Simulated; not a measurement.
**Se: response to strain**

Aim: deform Se (zz strain of +2 %) and compute stress, forces and field gradients with LAPW, PAW and all-electron datasets made for the crystal.

Computed with an electronic-structure code (DFT PBE, scalar-relativistic, unless a step's input says otherwise).

## Step 1: The starting structure

The structure is trigonal, space group P3_121 (No. 152). The conventional cell has a = 4.366 Å, b = 4.366 Å, c = 4.954 Å, α = 90.00°, β = 90.00°, γ = 120.00°. Se (site symmetry 2) is surrounded by 2 Se at 2.37 Å.

Structure file:

```xyz
3
Lattice="4.3662 0.0000 0.0000 -2.1831 3.7812 0.0000 0.0000 0.0000 4.9536" Properties=species:S:1:pos:R:3 pbc="T T T"
Se    0.9841    0.0000    1.6512
Se   -0.4921    0.8523    3.3024
Se    1.6910    2.9289    0.0000
```

Atoms are numbered in the order of the input: Se1, Se2, Se3.

## Step 2: After the deformation

Space group P3_121 before, P3_121 after.

## Step 3: Full-potential LAPW

Input file input.yaml:

```yaml
crystal:
  lattice:
    - [4.3661999489, 0.0, 0.0]
    - [-2.1830999745, 3.7812400738, 0.0]
    - [0.0, 0.0, 5.052672]
  atoms:
    - { symbol: Se, position: [0.2254, 0.0, 0.3333333333] }
    - { symbol: Se, position: [0.0, 0.2254, 0.6666666667] }
    - { symbol: Se, position: [0.7746, 0.7746, 0.0] }
kpoints:
  mp_grid: { grid: [6, 6, 5] }
  band_path:
    path:
      - [0.0, 0.0, 0.0]
      - [0.5, 0.0, 0.0]
      - [0.3333333333, 0.3333333333, 0.0]
      - [0.0, 0.0, 0.0]
      - [0.0, 0.0, 0.5]
      - [0.5, 0.0, 0.5]
      - [0.3333333333, 0.3333333333, 0.5]
      - [0.0, 0.0, 0.5]
      - [0.5, 0.0, 0.5]
    npoints: 5
scf:
  occupations: { method: fermi_dirac, width: 0.03 }
hamiltonian:
  xc: pbe
  pseudopotentials: { kind: all_electron, lapw: { basis_error: 0.001 } }
output:
  forces: true
  stress: true
  eigenvalues: true
```

Launch:

```bash
$ dft run input.yaml --threads 1 --pin off --max-ram 4096MiB --backend cpu --events-out ev --progress --plain --runs-dir out
```

What it wrote, cut to the lines that bear on the results:

```text
LAPW: plane waves up to 9.124 Å⁻¹, error target 1.0e-3 eV per atom; small_component_spin mean_spin; Se in spheres of 1.198 Å, 24 of its electrons in bands, Dirac shells []
[...]
Pseudopotentials: kind: all_electron
Pseudopotential: Se, LAPW, valence charge 24, Koelling and Harmon's equation, gaussian nucleus
Functional definition: PBE
[...]
Crystal: 3 atoms, lattice volume = 83.418 Å³
Basis set: ecut = 317.14399115299904 eV, 1083 PW (Γ), exchange–correlation at level 2
Bands: 44, of which v1, the nominal top of the filled ones, is band 36 counted from 1 (35 counted from 0)
Symmetry: 6 space group operations
Space group: P3121 (ITA 152), of the structure as read, at distance tolerance 4.4e-5 Å
k-points: 27 of 180 (time reversal used)
[...]
SCF iter   1: F=—  HF=-198377.060292 eV  |F-HF|=—  |Δ(HF+E_count)|=         —  Δρ=2.04e-2  dr2=2.43e-1  ethr=3.40e-4  ⟨swp⟩=2.9  Hψ=7350  notcnv=0
[...]
the basis was enlarged: its passes take 432.8 KiB over the memory plan, 1 of 1 planned eigensolver slots
[...]
SCF iter   9: F=-198376.993281 eV  HF=-198376.993281 eV  |F-HF|=4.16e-9  |Δ(HF+E_count)|=   2.59e-7  Δρ=2.11e-6  dr2=4.34e-9  ethr=1.43e-10  ⟨swp⟩=3.0  Hψ=3641  notcnv=0
[...]
NSCF: frozen V_eff on 41 k-points
SCF converged after 9 iterations
Free energy (F): -198376.993281 eV
[...]
E sigma→0 (E₀):  -198376.993281 eV
Fermi energy:    7.684883 eV
[...]
--- Forces (eV/Å), atoms counted from 1 ---
  atom   1  Se     0.16768442     0.00000000    -0.00000000
  atom   2  Se    -0.08384221     0.14521897     0.00000000
  atom   3  Se    -0.08384221    -0.14521897    -0.00000000
[...]
--- Stress (GPa, compression-positive) ---
        1.096884       0.000000      -0.000000
        0.000000       1.096884       0.000000
       -0.000000       0.000000       1.393244
  P = ⅓ Tr σ = 1.1957 GPa (11.957 kbar)
--- Band table (eV; the first three rows and the last of 27) ---
[...]
```

Wall time 27 s (1 thread of Intel Xeon 6975P-C (Granite Rapids), shared host); peak memory 0.39 GiB.

This run gives: pressure 1.20 GPa; gap 0.90 eV, indirect from L to H; largest force 0.168 eV/Å.

## Step 4: Frozen-core PAW

Input file input.yaml:

```yaml
crystal:
  lattice:
    - [4.3661999489, 0.0, 0.0]
    - [-2.1830999745, 3.7812400738, 0.0]
    - [0.0, 0.0, 5.052672]
  atoms:
    - { symbol: Se, position: [0.2254, 0.0, 0.3333333333] }
    - { symbol: Se, position: [0.0, 0.2254, 0.6666666667] }
    - { symbol: Se, position: [0.7746, 0.7746, 0.0] }
kpoints:
  mp_grid: { grid: [6, 6, 5] }
scf:
  occupations: { method: fermi_dirac, width: 0.03 }
hamiltonian:
  xc: pbe
  pseudopotentials: { kind: paw }
output:
  forces: true
  stress: true
  eigenvalues: true
  efg: { contact_densities: true }
```

Launch:

```bash
$ dft run input.yaml --threads 1 --pin off --max-ram 4096MiB --backend cpu --events-out ev --progress --plain --runs-dir out
```

What it wrote, cut to the lines that bear on the results:

```text
[...]
Pseudopotentials: kind: paw
Pseudopotential: Se, paw, valence charge 16, recommended cutoff 420 eV (normal)
[... 1 set-up line as earlier in the session ...]
[...]
Crystal: 3 atoms, lattice volume = 83.418 Å³
Basis set: ecut = 420 eV, 1643 PW (Γ), exchange–correlation on 60×60×72 points (8 copies of the dense FFT grid, shifted against one another)
Bands: 29, of which v1, the nominal top of the filled ones, is band 24 counted from 1 (23 counted from 0)
[... 2 set-up lines as earlier in the session ...]
k-points: 27 of 180 (time reversal used)
[...]
SCF iter   1: F=—  HF=-16407.225529 eV  |F-HF|=—  |Δ(HF+E_count)|=         —  Δρ=1.25e-3  dr2=7.31e-4  ethr=1.77e-3  ⟨swp⟩=6.0  Hψ=3355  notcnv=0
[...]
  atom   1  Se     0.17325203     0.00000000     0.00000000
  atom   2  Se    -0.08662601     0.15004066     0.00000000
  atom   3  Se    -0.08662601    -0.15004066    -0.00000000
[...]
--- Stress (GPa, compression-positive) ---
        1.100530       0.000000      -0.000000
        0.000000       1.100530       0.000000
       -0.000000       0.000000       1.408782
  P = ⅓ Tr σ = 1.2033 GPa (12.033 kbar)
--- PAW observables at the nuclei: V_zz in 10²¹ V/m², potentials from the cell's mean, atoms counted from 1 ---
  atom   1  Se V_zz =   -52.211821   η = 0.3366   by run symmetry: allowed
            electrostatic potential = -4707.397067 V   contact ρ = 262904.718168 e/Å³
  atom   2  Se V_zz =   -52.211821   η = 0.3366   by run symmetry: allowed
            electrostatic potential = -4707.397067 V   contact ρ = 262904.718167 e/Å³
  atom   3  Se V_zz =   -52.211821   η = 0.3366   by run symmetry: allowed
            electrostatic potential = -4707.397067 V   contact ρ = 262904.718167 e/Å³
--- Band table (eV; the first three rows and the last of 27) ---
[...]
```

Wall time 3.2 s (1 thread of Intel Xeon 6975P-C (Granite Rapids), shared host); peak memory 0.37 GiB.

This run gives: pressure 1.20 GPa; gap on the k mesh 1.33 eV; largest force 0.173 eV/Å; Vzz Se1 -52.2 (η = 0.34) (10²¹ V/m²).

## Step 5: All-electron PAW on datasets made for the crystal

Edit input.yaml of step 4 so:

```diff
@@ -15,3 +15,3 @@
   xc: pbe
-  pseudopotentials: { kind: paw }
+  pseudopotentials: { kind: all_electron, datasets: crystal }
 output:
```

Launch:

```bash
$ dft run input.yaml --threads 1 --pin off --max-ram 4096MiB --backend cpu --events-out ev --progress --plain --runs-dir out
```

What it wrote:

```text
hamiltonian.pseudopotentials.datasets: crystal makes datasets for this crystal and solves the spheres of its atoms anew in each pass: cutoff 200.0 eV, the density's 1000.0 eV; for an error of 0.50 meV an atom under PBE, 1.5 meV for the cell; an energy difference from a run of another recipe may be off by several times the error for the cell, under r2SCAN by more, where some 0.1 meV an atom stays at smaller errors; Se in spheres of 1.196 Å, 6 of its electrons in bands, 10 on its site; only band paths and densities of states list, in semicore columns, the levels of the semicore shells that are solved separately: 3d of Se
Engine: dft
[... 1 set-up line as earlier in the session ...]
Pseudopotential: Se, paw, valence charge 16, recommended cutoff 200 eV (normal), Koelling and Harmon's equation, gaussian nucleus
[... 1 set-up line as earlier in the session ...]
  parameter kappa = 0.804
  parameter beta = 0.06672455060314922
  exchange = pbe_x(kappa = kappa, mu = beta*pi^2/3)
  correlation = pbe_c(beta = beta)
Crystal: 3 atoms, lattice volume = 83.418 Å³
Basis set: ecut = 200 eV, 539 PW (Γ), exchange–correlation on 48×48×54 points (8 copies of the dense FFT grid, shifted against one another)
Bands: 13, of which v1, the nominal top of the filled ones, is band 9 counted from 1 (8 counted from 0)
[... 2 set-up lines as earlier in the session ...]
k-points: 27 of 180 (time reversal used)
Non-local potential: Se, projectors of the file, l = 0: 1, l = 1: 2
PAW form: soft (Blöchl's): semilocal exchange-correlation on the pseudo side does not see the compensation charge
PAW one-centre angular grid: Se, 110 points (default); XC on its mesh's 1857 points in the sphere
Initial density: superposition of atomic densities (neutral atoms: chi_scale 0, normalization atom)
Initial wavefunctions: pseudopotential atomic-orbital guess
Functional: x = pbe(κ = 0.804, μ = 0.2195149727645171), c = pbe(β = 0.06672455060314922)
iter 1 solved again at ethr=2.08e-3 eV; its pass at ethr=1.00e-1 eV (dr2=3.74e-1 eV) is discarded
SCF iter   1: F=—  HF=-198377.053015 eV  |F-HF|=—  |Δ(HF+E_count)|=         —  Δρ=2.74e-2  dr2=3.88e-1  ethr=2.08e-3  ⟨swp⟩=4.5  Hψ=2114  notcnv=0
preconditioner: auto → Resta (q_TF=auto, 2.113 Å⁻¹)  ε∞=4.3  [insulator: Δε(μ)=1.418 eV  Ē_g=9.558 eV  σ=0.030 eV  W_gap=1.00  n_scr=20 (ndim 8)  ℏωp=17.2 eV  f_vac=0.000  D(μ)=0.00/eV (n_scr^D=0)  ε∞_Penn≈4.3]
SCF iter   2: F=—  HF=-198377.002672 eV  |F-HF|=—  |Δ(HF+E_count)|=   5.03e-2  Δρ=1.44e-2  dr2=1.12e-1  ethr=2.08e-3  ⟨swp⟩=2.1  Hψ=704  notcnv=0
iter 3 solved again at ethr=8.54e-6 eV; its pass at ethr=6.20e-4 eV (dr2=1.54e-3 eV) is discarded
SCF iter   3: F=—  HF=-198376.993270 eV  |F-HF|=—  |Δ(HF+E_count)|=   9.40e-3  Δρ=1.50e-3  dr2=1.55e-3  ethr=8.54e-6  ⟨swp⟩=3.6  Hψ=1859  notcnv=0  defer=8
SCF iter   4: F=—  HF=-198376.993988 eV  |F-HF|=—  |Δ(HF+E_count)|=   7.17e-4  Δρ=6.29e-4  dr2=3.05e-4  ethr=8.54e-6  ⟨swp⟩=2.1  Hψ=615  notcnv=0  defer=2
SCF iter   5: F=—  HF=-198376.994296 eV  |F-HF|=—  |Δ(HF+E_count)|=   3.09e-4  Δρ=8.64e-5  dr2=8.19e-6  ethr=1.69e-6  ⟨swp⟩=3.0  Hψ=741  notcnv=0  defer=1
SCF iter   6: F=—  HF=-198376.994311 eV  |F-HF|=—  |Δ(HF+E_count)|=   1.46e-5  Δρ=2.73e-5  dr2=8.06e-7  ethr=4.55e-8  ⟨swp⟩=3.0  Hψ=758  notcnv=0
SCF iter   7: F=-198376.994312 eV  HF=-198376.994312 eV  |F-HF|=1.68e-7  |Δ(HF+E_count)|=   8.62e-7  Δρ=7.91e-6  dr2=7.80e-8  ethr=4.48e-9  ⟨swp⟩=3.0  Hψ=758  notcnv=0
SCF 1 converged in 7 iterations: F = -198376.994306 eV  dr2 = 7.80e-8
  Residual-converged pass: ⟨swp⟩=3.5  Hψ=863  notcnv=0  max |occ|·‖R‖ = 6.4e-6 eV (tolerance 6.5e-6 eV)  dr2=7.87e-8  dr2_onsite=1.21e-8  max |Δocc| = 9.9e-15
SCF converged after 7 iterations
Free energy (F): -198376.994306 eV
Harris-Foulkes:  -198376.994306 eV  (|F-HF|=1.68e-7)
Internal energy: -198376.994306 eV  (E = F + TS)
E sigma→0 (E₀):  -198376.994306 eV
Past the cutoff: the bands carry plane waves up to 1.75 times it, of which those up to 1.5 times it add -0.000228 eV an atom, each by itself; the spheres take 0.000089 eV an atom off the energy for waves past 1.75 times it
By the cutoff:   a pressure is off by up to 0.005 GPa (1.2 times the spheres' own share and the shells' term, over an atom's volume, and 0.004 GPa: a bound that held against runs at twice the plane waves)
Past the cutoffs: a stress includes 0.0019 GPa for waves and charges beyond them, in addition to the slope of what the spheres take
In the spheres:  the bands' charges fall short by 2.9e-7 e at most (sound up to 1e-3), those of shells solved beside the bands by 4.3e-8 e (sound up to 5e-4)
Fermi energy:    7.684798 eV
--- Per-component energies (eV) ---
  The terms above E_closure are by the made datasets' own strengths, without shells solved beside the bands.
--- Forces (eV/Å), atoms counted from 1 ---
  atom   1  Se     0.16820444     0.00000000    -0.00000000
  atom   2  Se    -0.08410222     0.14566931    -0.00000000
  atom   3  Se    -0.08410222    -0.14566931     0.00000000
  max |Σ_I F_I| component: 8.21e-17 eV/Å
--- Stress (GPa, compression-positive) ---
        1.093837       0.000000      -0.000000
        0.000000       1.093837       0.000000
       -0.000000       0.000000       1.390524
  P = ⅓ Tr σ = 1.1927 GPa (11.927 kbar)
  It holds what live shells' own plane waves past their cutoff add
--- PAW observables at the nuclei: V_zz in 10²¹ V/m², potentials from the cell's mean, atoms counted from 1 ---
  atom   1  Se V_zz =   -52.577004   η = 0.3376   by run symmetry: allowed
            electrostatic potential = -4707.369077 V   contact ρ = 262975.150861 e/Å³
  atom   2  Se V_zz =   -52.577004   η = 0.3376   by run symmetry: allowed
            electrostatic potential = -4707.369077 V   contact ρ = 262975.150861 e/Å³
  atom   3  Se V_zz =   -52.577004   η = 0.3376   by run symmetry: allowed
            electrostatic potential = -4707.369077 V   contact ρ = 262975.150861 e/Å³
--- Band table (eV; the first three rows and the last of 27) ---
  k-point 0: bands = ["-8.5173", "-4.5788", "-4.5788", "3.3818", "3.3818", "3.5345", "5.1952", "5.1952", "6.7407", "8.9184", "8.9184"]
  k-point 1: bands = ["-8.3365", "-5.8375", "-3.3675", "2.8977", "3.6269", "3.6925", "5.2493", "5.4861", "6.4781", "8.6679", "8.6688"]
  k-point 2: bands = ["-7.8035", "-6.9497", "-2.5418", "2.4381", "3.8158", "3.8650", "5.4983", "5.9080", "5.9293", "8.3597", "8.3824"]
  k-point 26: bands = ["-7.3338", "-6.6085", "-3.5820", "1.6152", "2.0632", "2.6725", "5.7209", "6.5672", "6.9929", "8.3383", "9.8091"]
```

Wall time 3.9 s (1 thread of Intel Xeon 6975P-C (Granite Rapids), shared host); peak memory 0.44 GiB.

Result: pressure 1.19 GPa; gap on the k mesh 1.34 eV; largest force 0.168 eV/Å; Vzz Se1 -52.6 (η = 0.34) (10²¹ V/m²).

## Step 6: Stress and forces compared

Stress (GPa, compression positive):

| method | xx | yy | zz | yz | xz | xy |
| --- | --- | --- | --- | --- | --- | --- |
| LAPW | 1.10 | 1.10 | 1.39 | 0.00 | 0.00 | 0.00 |
| PAW | 1.10 | 1.10 | 1.41 | 0.00 | 0.00 | 0.00 |
| crystal datasets | 1.09 | 1.09 | 1.39 | 0.00 | 0.00 | 0.00 |

Forces (eV/Å):

| atom | LAPW x | LAPW y | LAPW z | PAW x | PAW y | PAW z | crystal datasets x | crystal datasets y | crystal datasets z |
| --- | --- | --- | --- | --- | --- | --- | --- | --- | --- |
| Se1 | 0.168 | 0.000 | 0.000 | 0.173 | 0.000 | 0.000 | 0.168 | 0.000 | 0.000 |
| Se2 | -0.084 | 0.145 | 0.000 | -0.087 | 0.150 | 0.000 | -0.084 | 0.146 | 0.000 |
| Se3 | -0.084 | -0.145 | 0.000 | -0.087 | -0.150 | 0.000 | -0.084 | -0.146 | 0.000 |

| method | pressure (GPa) | gap on the k mesh (eV) | largest force (eV/Å) | Vzz Se1 (10²¹ V/m²) | SCF cycles, all passes |
| --- | --- | --- | --- | --- | --- |
| LAPW | 1.20 | 1.33 | 0.168 | – | 9 |
| PAW | 1.20 | 1.33 | 0.173 | -52.21 | 6 |
| crystal datasets | 1.19 | 1.34 | 0.168 | -52.58 | 7 |

## Step 7: What came out

| quantity | value |
| --- | --- |
| pressure | LAPW 1.20, PAW 1.20, crystal datasets 1.19 GPa |
| largest shear or deviatoric stress (LAPW) | 0.20 GPa |

In words: The largest part of the stress beyond the pressure is 0.20 GPa in size, in the zz component; the atoms are carried along and not relaxed. No run of the undeformed cell stands beside it, so the pressure holds what the given cell had before the change. PAW: stress within 0.02 GPa of LAPW, forces within 6 meV/Å. Crystal datasets: stress within 0.01 GPa of LAPW, forces within 1 meV/Å.
